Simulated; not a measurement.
# C₂H₇InO: one molecule under many settings, part 2 of 2

Gaussian basis; the settings change from run to run.

## 6. r2SCAN0/def2-TZVPP

Set apart from the defaults: unrestricted orbitals, coordinates scaled by 1.12, finite nuclei.

in.yaml

```yaml
crystal:
  periodic: [false, false, false]
  atoms:
    - {symbol: C, position_ang: [-0.657272, 1.980319, 0.461036]}
    - {symbol: O, position_ang: [-0.324074, 1.503149, -0.989202]}
    - {symbol: In, position_ang: [0.365609, -0.562545, -1.496412]}
    - {symbol: C, position_ang: [0.538963, -1.975444, 0.433027]}
    - {symbol: H, position_ang: [-0.508960, 1.108796, 1.321695]}
    - {symbol: H, position_ang: [0.059046, 2.928408, 0.780011]}
    - {symbol: H, position_ang: [-1.824083, 2.363908, 0.532932]}
    - {symbol: H, position_ang: [0.655992, -0.709520, -3.380104]}
    - {symbol: H, position_ang: [0.924674, -3.092965, 0.131568]}
    - {symbol: H, position_ang: [1.323191, -1.482448, 1.230310]}
    - {symbol: H, position_ang: [-0.553086, -2.061646, 0.975139]}
basis:
  gaussian: {orbitals: def2-TZVPP, nuclear_model: gaussian}
magnetization: {spin_polarized: true, initial_magnetization: 0}
hamiltonian: {xc: {name: r2SCAN0}}
output: {forces: true}
```

The run is started by

```console
> dft run in.yaml --threads 4 --pin off --events-out ev --progress --plain --max-ram 10444MiB
```

What it wrote (excerpt; [...] marks lines left out):

```text
Functional definition: r2SCAN0
  name "r2SCAN0"
  cite "Bursch, Neugebauer, Ehlert & Grimme, J. Chem. Phys. 156, 134105 (2022) doi:10.1063/5.0086040"
  cite "Furness, Kaplan, Ning, Perdew & Sun, J. Phys. Chem. Lett. 11, 8208 (2020) doi:10.1021/acs.jpclett.0c02405"
  cite "Furness, Kaplan, Ning, Perdew & Sun, J. Phys. Chem. Lett. 11, 9248 (2020) doi:10.1021/acs.jpclett.0c03077"
  parent r2scan
[...]
1405 factors; their error is unknown
[...]
mean field -9405.61152833 eV, -345.6498483136 hartree, gradient 4.8e-5 eV, S^2 0.000000; 0 other end points of the search recorded, 0 dependent functions left out
[...]
reference -9405.61154612 eV, -345.6498489673 hartree; 24, 24 occupied and 217, 217 virtual orbitals, 1405 factors
Total energy: -9405.61154612 eV, -345.6498489673 hartree
Atom 0 at    -0.657272     1.980319     0.461036 Å, force     0.064219    -0.168558    -0.102554 eV/Å
Atom 1 at    -0.324074     1.503149    -0.989202 Å, force    -0.152298    -0.855219     3.146983 eV/Å
Atom 2 at     0.365609    -0.562545    -1.496412 Å, force    -0.445513     1.129098     0.788891 eV/Å
Atom 3 at     0.538963    -1.975444     0.433027 Å, force     0.072010    -0.764414     1.198999 eV/Å
Atom 4 at    -0.508960     1.108796     1.321695 Å, force    -0.346799     2.214984    -2.417898 eV/Å
Atom 5 at     0.059046     2.928408     0.780011 Å, force    -1.829561    -2.600194    -1.068952 eV/Å
Atom 6 at    -1.824083     2.363908     0.532932 Å, force     3.137587    -1.111608    -0.417628 eV/Å
Atom 7 at     0.655992    -0.709520    -3.380104 Å, force    -0.281323     0.139576     1.833044 eV/Å
Atom 8 at     0.924674    -3.092965     0.131568 Å, force    -1.040381     3.037859     0.762188 eV/Å
Atom 9 at     1.323191    -1.482448     1.230310 Å, force    -2.103542    -1.287379    -2.203418 eV/Å
Atom 10 at    -0.553086    -2.061646     0.975139 Å, force     2.925600     0.265854    -1.519656 eV/Å
Dipole moment:     0.155757    -0.582509     0.154156 e Å
```

Wall time 9.5 s (4 threads of Arm Neoverse V2, shared host); peak memory 0.81 GiB.

Largest force 3.355 eV/Å, dipole 2.99 D, ⟨S²⟩ 0.000.

## 7. B97M-V/def2-SVPD

in.yaml

```yaml
crystal:
  periodic: [false, false, false]
  atoms:
    - {symbol: C, position_ang: [-0.586850, 1.768142, 0.411640]}
    - {symbol: O, position_ang: [-0.289352, 1.342097, -0.883216]}
    - {symbol: In, position_ang: [0.326437, -0.502272, -1.336082]}
    - {symbol: C, position_ang: [0.481217, -1.763790, 0.386631]}
    - {symbol: H, position_ang: [-0.454428, 0.989997, 1.180084]}
    - {symbol: H, position_ang: [0.052719, 2.614650, 0.696438]}
    - {symbol: H, position_ang: [-1.628646, 2.110632, 0.475832]}
    - {symbol: H, position_ang: [0.585707, -0.633500, -3.017950]}
    - {symbol: H, position_ang: [0.825602, -2.761576, 0.117472]}
    - {symbol: H, position_ang: [1.181421, -1.323614, 1.098491]}
    - {symbol: H, position_ang: [-0.493827, -1.840756, 0.870660]}
basis:
  gaussian: {orbitals: def2-SVPD}
hamiltonian: {xc: {name: B97M-V}}
output: {forces: true}
```

Same command.

What it wrote (excerpt; [...] marks lines left out):

```text
Functional definition: B97M-V
  name "B97M-V"
  cite "Mardirossian & Head-Gordon, J. Chem. Phys. 142, 074111 (2015) doi:10.1063/1.4907719"
  cite "Becke, J. Chem. Phys. 107, 8554 (1997) doi:10.1063/1.475007"
  cite "Vydrov & Van Voorhis, J. Chem. Phys. 133, 244103 (2010) doi:10.1063/1.3521275"
  # Of w^i u^j: cxij and so on, Table III.
[...]
  gx(w, u) = cx00 + cx01*u + cx02*u^2 + (cx10 + cx11*u)*w
  gss(w, u) = css00 + css02*u^2 + css10*w + (css32*w^3 + css42*w^4)*u^2
  gos(w, u) = cos00 + cos01*u + cos03*u^3 + cos10*w + cos32*w^3*u^2
[...]
      + integral(e_c_pw_mod_opposite_spin*gos(b97_w_opposite, b97_u_opposite)) + vv10(b, c)
1324 factors; their error is unknown
[...]
mean field -9404.88965541 eV, -345.6233199731 hartree, gradient 2.9e-5 eV, S^2 0.000000; 0 other end points of the search recorded, 0 dependent functions left out
[...]
Atom 1 at    -0.289352     1.342097    -0.883216 Å, force    -0.165945     0.476277     0.172392 eV/Å
Atom 2 at     0.326437    -0.502272    -1.336082 Å, force     0.101863    -0.295088    -0.105753 eV/Å
Atom 3 at     0.481217    -1.763790     0.386631 Å, force     0.009689    -0.031901    -0.004590 eV/Å
Atom 4 at    -0.454428     0.989997     1.180084 Å, force     0.015831    -0.085681     0.074950 eV/Å
Atom 5 at     0.052719     2.614650     0.696438 Å, force     0.040331     0.066340     0.042639 eV/Å
Atom 6 at    -1.628646     2.110632     0.475832 Å, force    -0.077888     0.030203     0.027012 eV/Å
Atom 7 at     0.585707    -0.633500    -3.017950 Å, force     0.040426    -0.016445    -0.269552 eV/Å
Atom 8 at     0.825602    -2.761576     0.117472 Å, force     0.036341    -0.128354     0.026185 eV/Å
Atom 9 at     1.181421    -1.323614     1.098491 Å, force     0.075464     0.021815     0.125509 eV/Å
Atom 10 at    -0.493827    -1.840756     0.870660 Å, force    -0.101803    -0.032256     0.100159 eV/Å
Dipole moment:     0.108370    -0.438517     0.184327 e Å
```

It took 7 s on 4 threads of Arm Neoverse V2, shared host; peak memory 0.28 GiB.

Largest force 0.533 eV/Å, dipole 2.34 D.

## 8. SVWN5/def2-SVPD

Set apart from the defaults: a point charge of 0.50 e beside it, high accuracy.

in.yaml: that of step 7 with these lines changed.

```diff
@@ -15,4 +15,4 @@
 basis:
-  gaussian: {orbitals: def2-SVPD}
-hamiltonian: {xc: {name: B97M-V}}
-output: {forces: true}
+  gaussian: {orbitals: def2-SVPD, point_charges: [{charge: 0.50, position_ang: [5.302, -0.331, 0.452]}]}
+hamiltonian: {xc: {name: SVWN5}}
+accuracy: high
```

The command is unchanged.

What it wrote:

```text
Functional definition: SVWN5
  name "SVWN5"
  cite "Dirac, Proc. Camb. Phil. Soc. 26, 376 (1930) doi:10.1017/S0305004100016108"
  cite "Slater, Phys. Rev. 81, 385 (1951) doi:10.1103/PhysRev.81.385"
  cite "Vosko, Wilk & Nusair, Can. J. Phys. 58, 1200 (1980) doi:10.1139/p80-159"
  exchange = slater_x
  correlation = vwn5_c
3242 factors; integrals over basis functions are off by at most 3.3e-9 eV
mean field evaluation 1: about -9343.7717 eV, gradient 8.7e1 eV
mean field evaluation 2: about -9170.4265 eV, gradient 2.2e2 eV
mean field evaluation 4: about -9360.9864 eV, gradient 1.2e1 eV
mean field evaluation 8: about -9361.4945 eV, gradient 8.5e-1 eV
mean field evaluation 16: about -9361.4963 eV, gradient 1.3e-4 eV
mean field -9361.49634962 eV, -344.0286453983 hartree, gradient 4.8e-8 eV, S^2 0.000000; 0 other end points of the search recorded, 0 dependent functions left out
reference -9361.49635498 eV, -344.0286455952 hartree; 24, 24 occupied and 127, 127 virtual orbitals, 3242 factors
Total energy: -9361.49635498 eV, -344.0286455952 hartree
```

It took 4.4 s on 4 threads of Arm Neoverse V2, shared host; peak memory 0.62 GiB.

## 9. wPBEh/STO-3G

in.yaml: that of step 8 with these lines changed.

```diff
@@ -15,4 +15,4 @@
 basis:
-  gaussian: {orbitals: def2-SVPD, point_charges: [{charge: 0.50, position_ang: [5.302, -0.331, 0.452]}]}
-hamiltonian: {xc: {name: SVWN5}}
-accuracy: high
+  gaussian: {orbitals: STO-3G}
+hamiltonian: {xc: {name: wPBEh}}
+output: {forces: true}
```

Same command.

What it wrote (excerpt; [...] marks lines left out):

```text
Functional definition: wPBEh
  name "wPBEh"
  cite "Heyd, Scuseria & Ernzerhof, J. Chem. Phys. 118, 8207 (2003) doi:10.1063/1.1564060"
  cite "Krukau, Vydrov, Izmaylov & Scuseria, J. Chem. Phys. 125, 224106 (2006) doi:10.1063/1.2404663"
  cite "Heyd & Scuseria, J. Chem. Phys. 120, 7274 (2004) doi:10.1063/1.1668634"
  cite "Ernzerhof & Perdew, J. Chem. Phys. 109, 3313 (1998) doi:10.1063/1.476928"
  cite "Perdew, Burke & Ernzerhof, Phys. Rev. Lett. 77, 3865 (1996) doi:10.1103/PhysRevLett.77.3865"
  parent pbe
[...]
680 factors; integrals over basis functions are off by at most 6.5e-5 eV
79 factors; integrals over basis functions are off by at most 2.0e-7 eV
[...]
mean field -158861.07638165 eV, -5838.0368771206 hartree, gradient 9.3e-6 eV, S^2 0.000000; 0 other end points of the search recorded, 0 dependent functions left out
[...]
Atom 1 at    -0.289352     1.342097    -0.883216 Å, force     1.003173    -2.171309    -2.662783 eV/Å
Atom 2 at     0.326437    -0.502272    -1.336082 Å, force    -0.197367     0.757707    -0.256221 eV/Å
Atom 3 at     0.481217    -1.763790     0.386631 Å, force    -0.185274     1.372911    -1.762050 eV/Å
Atom 4 at    -0.454428     0.989997     1.180084 Å, force    -0.046523    -0.088254     0.557149 eV/Å
Atom 5 at     0.052719     2.614650     0.696438 Å, force     0.257982     0.499505     0.252281 eV/Å
Atom 6 at    -1.628646     2.110632     0.475832 Å, force    -0.537629     0.260409     0.147362 eV/Å
Atom 7 at     0.585707    -0.633500    -3.017950 Å, force    -0.337587     0.216505     2.087064 eV/Å
Atom 8 at     0.825602    -2.761576     0.117472 Å, force     0.029826    -0.168665     0.169869 eV/Å
Atom 9 at     1.181421    -1.323614     1.098491 Å, force     0.067851    -0.125950     0.201787 eV/Å
Atom 10 at    -0.493827    -1.840756     0.870660 Å, force    -0.032136    -0.155047     0.185903 eV/Å
Dipole moment:     0.033412    -0.151041     0.094050 e Å
```

Wall time 1 s (4 threads of Arm Neoverse V2, shared host).

Largest force 3.579 eV/Å, dipole 0.87 D.

## 10. RPBE/ANO-RCC-VTZP

This run has a point charge of 1.00 e beside it, D3(BJ) with three-body dispersion, high accuracy.

in.yaml: that of step 9 with these lines changed.

```diff
@@ -15,4 +15,4 @@
 basis:
-  gaussian: {orbitals: STO-3G}
-hamiltonian: {xc: {name: wPBEh}}
-output: {forces: true}
+  gaussian: {orbitals: ANO-RCC-VTZP, point_charges: [{charge: 1.00, position_ang: [4.595, 0.154, -0.303]}]}
+hamiltonian: {xc: {name: RPBE}, dispersion: d3bjatm}
+accuracy: high
```

Same command.

What it wrote:

```text
Functional definition: RPBE
  name "RPBE"
  cite "Hammer, Hansen & Nørskov, Phys. Rev. B 59, 7413 (1999) doi:10.1103/PhysRevB.59.7413"
  cite "Perdew, Burke & Ernzerhof, Phys. Rev. Lett. 77, 3865 (1996) doi:10.1103/PhysRevLett.77.3865"
  parameter kappa = 0.804
  parameter beta = 0.06672455060314922
  exchange = rpbe_x(kappa = kappa, mu = beta*pi^2/3)
  correlation = pbe_c(beta = beta)
4965 factors; integrals over basis functions are off by at most 5.0e-9 eV
mean field evaluation 1: about -164246.8335 eV, gradient 9.2e1 eV
mean field evaluation 2: about -164076.2727 eV, gradient 2.3e2 eV
mean field evaluation 4: about -164264.7291 eV, gradient 1.5e1 eV
mean field evaluation 8: about -164265.4109 eV, gradient 9.6e-1 eV
mean field evaluation 16: about -164265.4154 eV, gradient 3.7e-4 eV
mean field -164265.41540739 eV, -6036.6426731239 hartree, gradient 4.9e-8 eV, S^2 0.000000; 0 other end points of the search recorded, 0 dependent functions left out
reference -164265.41541785 eV, -6036.6426735084 hartree; 38, 38 occupied and 218, 218 virtual orbitals, 4965 factors
Total energy: -164266.51426522 eV, -6036.6830554043 hartree
Relativity: scalar
```

It took 93 s on 4 threads of Arm Neoverse V2, shared host; peak memory 2.2 GiB.

## 11. All runs side by side

| level | charge | multiplicity | geometry | functions | energy (eV) | time |
| --- | --- | --- | --- | --- | --- | --- |
| revPBE/def2-TZVPD | 0 | 1 | relaxed | 233 | -9410.585 | 4.3 s |
| BLYP/x2c-TZVPPall | 0 | 3 | shaken | 251 | -164269.534 | 28 s |
| SPW92/def2-TZVP | 0 | 1 | shaken | 185 | -9365.887 | 0.9 s |
| B2GP-PLYP/ANO-RCC-VTZP | 0 | 3 | relaxed | 256 | -164236.487 | 2.5 min |
| r2SCAN0/def2-TZVPP | 0 | 1 | scaled | 241 | -9405.612 | 9.5 s |
| B97M-V/def2-SVPD | 0 | 1 | relaxed | 151 | -9404.890 | 7 s |
| SVWN5/def2-SVPD | 0 | 1 | relaxed, point charge | 151 | -9361.496 | 4.4 s |
| wPBEh/STO-3G | 0 | 1 | relaxed | 49 | -158861.076 | 1 s |
| RPBE/ANO-RCC-VTZP | 0 | 1 | relaxed, point charge | 256 | -164266.514 | 93 s |

## 12. Outcome

The summary covers parts 1 to 2.

| quantity | value |
| --- | --- |
| runs | 9 |
| quickest | SPW92/def2-TZVP, 0.9 s |
| slowest | B2GP-PLYP/ANO-RCC-VTZP, 2.5 min |
| spread of total energies, same state and geometry | 149456.2 eV |
| dipole, same state and geometry | 0.87 to 2.34 D |

What this shows: B2GP-PLYP/ANO-RCC-VTZP took 164 times as long as SPW92/def2-TZVP. The jobs differ in tasks and options as well as level. The totals spread over 149456 eV; they can't be compared across methods or bases. At the PBE0-D4/def2-TZVP geometry and in the same state, runs without warnings or point charges leave forces up to 3.58 eV/Å (wPBEh/STO-3G).
